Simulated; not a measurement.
Debugging a conversion between chain and input file of Ag3As, space group I4/mmm (the DFT code, driven from Python).

`run_convert.py`
```python
"""Chain to YAML and back, for Ag3As."""

from pathlib import Path

import dft


def main() -> None:
    lattice = dft.Lattice.of(
        [-2.101758, 2.101758, 4.175254],
        [2.101758, -2.101758, 4.175254],
        [2.101758, 2.101758, -4.175254],
    )
    sites = [
        ("Ag", [0.75, 0.25, 0.5]),
        ("Ag", [0.25, 0.75, 0.5]),
        ("Ag", [0.5, 0.5, 0.0]),
        ("As", [0.0, 0.0, 0.0]),
    ]
    cell = dft.Crystal(lattice=lattice)
    for symbol, position in sites:
        cell = cell.atom(symbol, position)

    calculation = cell.calculation()
    calculation = calculation.functional("r2SCAN")
    calculation = calculation.pseudopotentials("paw")
    calculation = calculation.basis(550)
    calculation = calculation.kpoints(4, 4, 4, spacing=0.3)
    calculation = calculation.occupations("Methfessel-Paxton")
    calculation = calculation.elastic("clamped_ion")
    Path("written.yaml").write_text(calculation.to_yaml())
    back = dft.Calculation.from_yaml("written.yaml")
    print(back.to_python())
    print("same input:", back.to_yaml() == calculation.to_yaml())


if __name__ == "__main__":
    main()
```

`python run_convert.py` gives:
```text
Traceback (most recent call last):
  File "run_convert.py", line 38, in <module>
    main()
    ~~~~^^
  File "run_convert.py", line 28, in main
    calculation = calculation.kpoints(4, 4, 4, spacing=0.3)
  ...
dft.errors.InputError: .kpoints(mesh=…, spacing=…): a call gives one of these, and each replaces what the others stated  [kpoints.mp_grid]
```
(Library frames cut from the traceback.)

Find the fault and give the corrected script.

The fault: mesh divisions and a spacing exclude each other. The change:

```diff
--- before
+++ after
@@ -27,3 +27,3 @@
     calculation = calculation.basis(550)
-    calculation = calculation.kpoints(4, 4, 4, spacing=0.3)
+    calculation = calculation.kpoints(9, 9, 9)
     calculation = calculation.occupations("Methfessel-Paxton")
```

The mended script runs so:

```console
$ python run_convert.py
(
    az.Lattice.of(((-2.101758, 2.101758, 4.175254), (2.101758, -2.101758, 4.175254), (2.101758, 2.101758, -4.175254)))
    .atom("Ag", (0.75, 0.25, 0.5))
    .atom("Ag", (0.25, 0.75, 0.5))
    .atom("Ag", (0.5, 0.5, 0.0))
    .atom("As", (0.0, 0.0, 0.0))
    .calculation()
    .basis(cutoff=550.0)
    .kpoints(9, 9, 9)
    .functional("r2scan")
    .pseudopotentials(kind="paw")
    .occupations(method="methfessel_paxton")
    .elastic(mode="clamped_ion")
)

same input: True
```

`written.yaml`, as written:
```yaml
crystal:
  lattice:
    - [-2.101758, 2.101758, 4.175254]
    - [2.101758, -2.101758, 4.175254]
    - [2.101758, 2.101758, -4.175254]
  atoms:
    - { symbol: Ag, position: [0.75, 0.25, 0.5] }
    - { symbol: Ag, position: [0.25, 0.75, 0.5] }
    - { symbol: Ag, position: [0.5, 0.5, 0.0] }
    - { symbol: As, position: [0.0, 0.0, 0.0] }
basis:
  ecutwfc: 550.0
kpoints:
  mp_grid:
    grid: [9, 9, 9]
hamiltonian:
  xc: r2scan
  pseudopotentials:
    kind: paw
scf:
  occupations:
    method: methfessel_paxton
elastic:
  mode: clamped_ion
```

The input is only written out: it wasn't run, and its settings aren't tested. The structure comes from a database and needn't be a stable phase.
